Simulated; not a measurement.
# InH2+ (triplet): one geometry, many settings at distance In1–H2 = 2.436 Å, part 2 of 2

Gaussian basis; the settings change from run to run.

### 7 CCSD(T) on ROHF/def2-mTZVP

in.yaml reads:

```yaml
crystal:
  periodic: [false, false, false]
  atoms:
    - {symbol: In, position_ang: [0.000000, -0.002356, -0.030900]}
    - {symbol: H, position_ang: [0.000000, 1.414005, 1.951023]}
    - {symbol: H, position_ang: [0.000000, -1.145649, 1.568918]}
basis:
  gaussian: {orbitals: def2-mTZVP}
total_charge: 1
magnetization: {spin_polarized: false, initial_magnetization: 2}
hamiltonian: {pseudopotentials: {relativity: none}}
correlation: {method: ccsd_t, electrons: outside_noble_gas}
accuracy: high
```

Command:

```console
dft run in.yaml --threads 1 --pin off --events-out ev --progress --plain --max-ram 2393MiB
```

The log of the run:

```text
Functional definition: HF
  name "HF"
  cite "Fock, Z. Phys. 61, 126 (1930) doi:10.1007/BF01340294"
  parent pbe
  exchange = exact_x
  correlation = 0
899 factors; integrals over basis functions are off by at most 3.0e-9 eV
mean field evaluation 1: about -5169.6092 eV, gradient 5.5e0 eV
mean field evaluation 2: about -5169.6344 eV, gradient 5.5e0 eV
mean field evaluation 4: about -5170.1958 eV, gradient 9.3e-1 eV
mean field evaluation 8: about -5170.2173 eV, gradient 2.0e-1 eV
mean field evaluation 16: about -5170.2265 eV, gradient 5.9e-7 eV
mean field evaluation 32: about -5170.2245 eV, gradient 1.1e-1 eV
mean field evaluation 64: about -5166.1510 eV, gradient 8.1e-5 eV
mean field evaluation 96: about -5166.1450 eV, gradient 7.7e-1 eV
mean field -5170.22653338 eV, -190.0023205963 hartree, gradient 1.1e-8 eV, S^2 2.000000; 6 other end points of the search recorded, 0 dependent functions left out
mean field evaluation 128: about -5170.6025 eV, gradient 2.7e-3 eV
determinant -5170.22653338 eV, -190.0023205963 hartree, with singles and doubles -5171.59492351 eV, -190.0526080060 hartree
determinant -5166.15099191 eV, -189.8525472096 hartree, with singles and doubles -5167.82755410 eV, -189.9141597338 hartree
9 core orbitals not correlated: weight in the atoms' cores, before any rotation towards them, 0.997 or more for the frozen orbitals, at most 0.002 for the correlated occupied ones
reference -5170.22653338 eV, -190.0023205963 hartree; 3, 1 occupied and 30, 32 virtual orbitals, 899 factors
second order -0.77717148 eV of doubles, -0.16911725 eV of singles
cycle   1  -1.34193457 eV  change   -4.1e-2 eV  update   1.8e-2
cycle   2  -1.34818572 eV  change   -6.3e-3 eV  update   5.8e-3
cycle   3  -1.35171068 eV  change   -3.5e-3 eV  update   2.4e-3
cycle   4  -1.35316596 eV  change   -1.5e-3 eV  update   1.0e-3
cycle   5  -1.35361934 eV  change   -4.5e-4 eV  update   5.2e-4
cycle   6  -1.35394663 eV  change   -3.3e-4 eV  update   2.3e-4
cycle   7  -1.35402449 eV  change   -7.8e-5 eV  update   7.9e-5
cycle   8  -1.35404283 eV  change   -1.8e-5 eV  update   3.8e-5
cycle   9  -1.35403480 eV  change    8.0e-6 eV  update   1.9e-5
cycle  10  -1.35403189 eV  change    2.9e-6 eV  update   7.2e-6
cycle  11  -1.35403228 eV  change   -3.9e-7 eV  update   2.4e-6
cycle  12  -1.35403201 eV  change    2.7e-7 eV  update   8.3e-7
cycle  13  -1.35403212 eV  change   -1.1e-7 eV  update   3.4e-7
cycle  14  -1.35403208 eV  change    4.1e-8 eV  update   1.4e-7
cycle  15  -1.35403213 eV  change   -5.2e-8 eV  update   7.0e-8
cycle  16  -1.35403218 eV  change   -4.3e-8 eV  update   3.9e-8
cycle  17  -1.35403217 eV  change    3.0e-9 eV  update   2.3e-8
cycle  18  -1.35403198 eV  change    1.9e-7 eV  update   7.7e-8
cycle  19  -1.35403191 eV  change    7.5e-8 eV  update   3.1e-8
cycle  20  -1.35403190 eV  change    1.3e-8 eV  update   8.5e-9
cycle  21  -1.35403189 eV  change    2.0e-9 eV  update   3.0e-9
cycle  22  -1.35403189 eV  change    1.2e-9 eV  update   1.1e-9
cycle  23  -1.35403189 eV  change   2.9e-10 eV  update  4.6e-10
cycle  24  -1.35403189 eV  change   3.1e-10 eV  update  2.5e-10
perturbative correction -0.01300331 eV, -0.0004778628 hartree
Total energy: -5171.59356858 eV, -190.0525582133 hartree
```

Run time: 1.9 s. Hardware: 1 thread of Arm Neoverse V2, shared host.

From the report: correlation -1.3670 eV; T1 0.053; largest double amplitude 0.09.

### 8 CASSCF(2,8)/def2-SVP

in.yaml reads:

```yaml
crystal:
  periodic: [false, false, false]
  atoms:
    - {symbol: In, position_ang: [0.000000, -0.002356, -0.030900]}
    - {symbol: H, position_ang: [0.000000, 1.414005, 1.951023]}
    - {symbol: H, position_ang: [0.000000, -1.145649, 1.568918]}
basis:
  gaussian: {orbitals: def2-SVP}
total_charge: 1
magnetization: {spin_polarized: false, initial_magnetization: 2}
correlation: {active_space: {window: {electrons: 2, orbitals: 8}}}
```

Same command.

The log of the run:

```text
Functional definition: HF
  name "HF"
  cite "Fock, Z. Phys. 61, 126 (1930) doi:10.1007/BF01340294"
  parent pbe
  exchange = exact_x
  correlation = 0
441 factors; integrals over basis functions are off by at most 5.5e-4 eV
mean field evaluation 1: about -5169.5940 eV, gradient 5.3e0 eV
mean field evaluation 2: about -5169.6119 eV, gradient 5.3e0 eV
mean field evaluation 4: about -5170.1376 eV, gradient 9.0e-1 eV
mean field evaluation 8: about -5170.1553 eV, gradient 1.6e-1 eV
mean field evaluation 16: about -5170.1620 eV, gradient 1.3e-6 eV
mean field -5170.16201794 eV, -189.9999496975 hartree, gradient 2.2e-6 eV, S^2 2.000000; 2 other end points of the search recorded, 0 dependent functions left out
reference -5170.16201794 eV, -189.9999496975 hartree; 12, 10 occupied and 24, 26 virtual orbitals, 441 factors
state -5170.17285924 eV, -190.0003481080 hartree
Total energy: -5170.17285924 eV, -190.0003481080 hartree
```

It took 6 s on 1 thread of Arm Neoverse V2, shared host.

From the report: 64 determinants; active occupations 1.00, 1.00, 0.00, 0.00, 0.00, 0.00, 0.00, 0.00.

### 9 CCSD(T) on UHF/def2-TZVP

in.yaml reads:

```yaml
crystal:
  periodic: [false, false, false]
  atoms:
    - {symbol: In, position_ang: [0.000000, -0.002356, -0.030900]}
    - {symbol: H, position_ang: [0.000000, 1.414005, 1.951023]}
    - {symbol: H, position_ang: [0.000000, -1.145649, 1.568918]}
basis:
  gaussian: {orbitals: def2-TZVP}
total_charge: 1
magnetization: {spin_polarized: true, initial_magnetization: 2}
correlation: {method: ccsd_t, electrons: outside_noble_gas}
output: {forces: true}
```

Same command.

The log of the run:

```text
Functional definition: HF
  name "HF"
  cite "Fock, Z. Phys. 61, 126 (1930) doi:10.1007/BF01340294"
  parent pbe
  exchange = exact_x
  correlation = 0
587 factors; integrals over basis functions are off by at most 1.1e-3 eV
mean field evaluation 1: about -5169.7883 eV, gradient 8.3e0 eV
mean field evaluation 2: about -5169.7901 eV, gradient 8.3e0 eV
mean field evaluation 4: about -5170.6083 eV, gradient 1.8e0 eV
mean field evaluation 8: about -5170.6977 eV, gradient 4.2e-3 eV
mean field evaluation 16: about -5170.6956 eV, gradient 1.8e-1 eV
mean field -5170.69766365 eV, -190.0196343142 hartree, gradient 6.7e-6 eV, S^2 2.072878; 0 other end points of the search recorded, 0 dependent functions left out
9 core orbitals not correlated: weight in the atoms' cores, before any rotation towards them, 0.997 or more for the frozen orbitals, at most 0.002 for the correlated occupied ones
reference -5170.69766365 eV, -190.0196343142 hartree; 3, 1 occupied and 50, 52 virtual orbitals, 587 factors
second order -0.76435472 eV of doubles, -0.00000000 eV of singles
cycle   1  -0.95966721 eV  change   -2.0e-1 eV  update   5.4e-2
cycle   2  -1.12353319 eV  change   -1.6e-1 eV  update   3.1e-2
cycle   3  -1.14282888 eV  change   -1.9e-2 eV  update   1.0e-2
cycle   4  -1.15114033 eV  change   -8.3e-3 eV  update   4.1e-3
cycle   5  -1.15183381 eV  change   -6.9e-4 eV  update   2.0e-3
cycle   6  -1.15229418 eV  change   -4.6e-4 eV  update   8.7e-4
cycle   7  -1.15255697 eV  change   -2.6e-4 eV  update   3.0e-4
cycle   8  -1.15241231 eV  change    1.4e-4 eV  update   1.2e-4
cycle   9  -1.15244355 eV  change   -3.1e-5 eV  update   6.6e-5
cycle  10  -1.15246026 eV  change   -1.7e-5 eV  update   3.1e-5
cycle  11  -1.15246425 eV  change   -4.0e-6 eV  update   8.8e-6
cycle  12  -1.15246054 eV  change    3.7e-6 eV  update   2.3e-6
cycle  13  -1.15246066 eV  change   -1.2e-7 eV  update   9.4e-7
perturbative correction -0.01500305 eV, -0.0005513518 hartree
the calculation of the forces begins
Total energy: -5171.86512735 eV, -190.0625378141 hartree
Atom 0 at     0.000000    -0.002356    -0.030900 Å, force    -0.000000    -0.152885     0.414537 eV/Å
Atom 1 at     0.000000     1.414005     1.951023 Å, force    -0.000000    -0.049776    -0.097031 eV/Å
Atom 2 at     0.000000    -1.145649     1.568918 Å, force     0.000000     0.202662    -0.317505 eV/Å
Dipole moment:    -0.000000     0.050601     0.095573 e Å
```

Wall time 3.9 s (1 thread of Arm Neoverse V2, shared host).

From the report: ⟨S²⟩ of the determinant 2.073 (pure triplet: 2.00); correlation -1.1675 eV; T1 0.028; largest double amplitude 0.07.

### 10 CCSDT on ROHF/def2-mTZVP

in.yaml reads:

```yaml
crystal:
  periodic: [false, false, false]
  atoms:
    - {symbol: In, position_ang: [0.000000, -0.002356, -0.030900]}
    - {symbol: H, position_ang: [0.000000, 1.414005, 1.951023]}
    - {symbol: H, position_ang: [0.000000, -1.145649, 1.568918]}
basis:
  gaussian: {orbitals: def2-mTZVP}
total_charge: 1
magnetization: {spin_polarized: false, initial_magnetization: 2}
correlation: {method: ccsdt, electrons: outside_noble_gas}
```

Same command.

The log of the run:

```text
Functional definition: HF
  name "HF"
  cite "Fock, Z. Phys. 61, 126 (1930) doi:10.1007/BF01340294"
  parent pbe
  exchange = exact_x
  correlation = 0
873 factors; integrals over basis functions are off by at most 1.2e-7 eV
mean field evaluation 1: about -5169.6158 eV, gradient 5.5e0 eV
mean field evaluation 2: about -5169.6351 eV, gradient 5.5e0 eV
mean field evaluation 4: about -5170.1958 eV, gradient 9.3e-1 eV
mean field evaluation 8: about -5170.2173 eV, gradient 2.0e-1 eV
mean field evaluation 16: about -5170.2265 eV, gradient 8.3e-7 eV
mean field evaluation 32: about -5170.2264 eV, gradient 6.0e-2 eV
mean field evaluation 64: about -5170.2217 eV, gradient 2.6e-1 eV
mean field evaluation 96: about -5156.3991 eV, gradient 1.9e1 eV
mean field -5170.22653337 eV, -190.0023205961 hartree, gradient 2.7e-6 eV, S^2 2.000000; 6 other end points of the search recorded, 0 dependent functions left out
determinant -5170.22653337 eV, -190.0023205961 hartree, with singles and doubles -5171.59492306 eV, -190.0526079894 hartree
determinant -5166.15099190 eV, -189.8525472093 hartree, with singles and doubles -5167.82755432 eV, -189.9141597418 hartree
9 core orbitals not correlated: weight in the atoms' cores, before any rotation towards them, 0.997 or more for the frozen orbitals, at most 0.002 for the correlated occupied ones
reference -5170.22653337 eV, -190.0023205961 hartree; 3, 1 occupied and 30, 32 virtual orbitals, 873 factors
second order -0.77717147 eV of doubles, -0.16911723 eV of singles
cycle   1  -1.19169956 eV  change   -2.4e-1 eV  update   5.9e-2
cycle   2  -1.34454760 eV  change   -1.5e-1 eV  update   2.9e-2
cycle   3  -1.36192130 eV  change   -1.7e-2 eV  update   1.1e-2
cycle   4  -1.37312102 eV  change   -1.1e-2 eV  update   5.1e-3
cycle   5  -1.37247980 eV  change    6.4e-4 eV  update   2.0e-3
cycle   6  -1.37254036 eV  change   -6.1e-5 eV  update   9.2e-4
cycle   7  -1.37310151 eV  change   -5.6e-4 eV  update   4.4e-4
cycle   8  -1.37278400 eV  change    3.2e-4 eV  update   2.2e-4
cycle   9  -1.37290418 eV  change   -1.2e-4 eV  update   9.9e-5
cycle  10  -1.37295493 eV  change   -5.1e-5 eV  update   3.1e-5
cycle  11  -1.37295483 eV  change    9.3e-8 eV  update   1.3e-5
cycle  12  -1.37294847 eV  change    6.4e-6 eV  update   5.5e-6
cycle  13  -1.37294859 eV  change   -1.2e-7 eV  update   2.6e-6
cycle  14  -1.37294905 eV  change   -4.6e-7 eV  update   9.9e-7
cycle  15  -1.37294891 eV  change    1.4e-7 eV  update   3.2e-7
Total energy: -5171.59948229 eV, -190.0527755380 hartree
```

Wall time 3 s (1 thread of Arm Neoverse V2, shared host).

From the report: correlation -1.3729 eV; T1 0.053; largest double amplitude 0.09.

### 11 The runs in one table

| level | correlated | functions | energy (eV) | time |
| --- | --- | --- | --- | --- |
| CASSCF(2,5)/def2-SVP |  | 36 | -5170.1694 | 0.93 s |
| HF/def2-SVP |  | 36 | -5170.5279 | 0.36 s |
| BCCD on ROHF/def2-SVP | outside noble gas | 36 | -5171.5673 | 0.48 s |
| CCSD on UHF/def2-TZVP | outside noble gas | 62 | -5171.8501 | 1.2 s |
| MP2 on ROHF/def2-mTZVP (relativity set) | valence | 42 | -5172.7487 | 0.78 s |
| CCSD(T) on ROHF/def2-mTZVP | outside noble gas | 42 | -5171.5936 | 1.9 s |
| CASSCF(2,8)/def2-SVP |  | 36 | -5170.1729 | 6 s |
| CCSD(T) on UHF/def2-TZVP | outside noble gas | 62 | -5171.8651 | 3.9 s |
| CCSDT on ROHF/def2-mTZVP | outside noble gas | 42 | -5171.5995 | 3 s |

### 12 Summary of results

This closing draws on all 2 parts.

```
quantity                      value
    runs                          9
quickest        HF/def2-SVP, 0.36 s
 slowest  CASSCF(2,8)/def2-SVP, 6 s
```

Total energies in different bases, with other cores or another treatment of relativity can't be set against each other. CASSCF(2,8)/def2-SVP took 17 times as long as HF/def2-SVP; the jobs differ in more than the method.
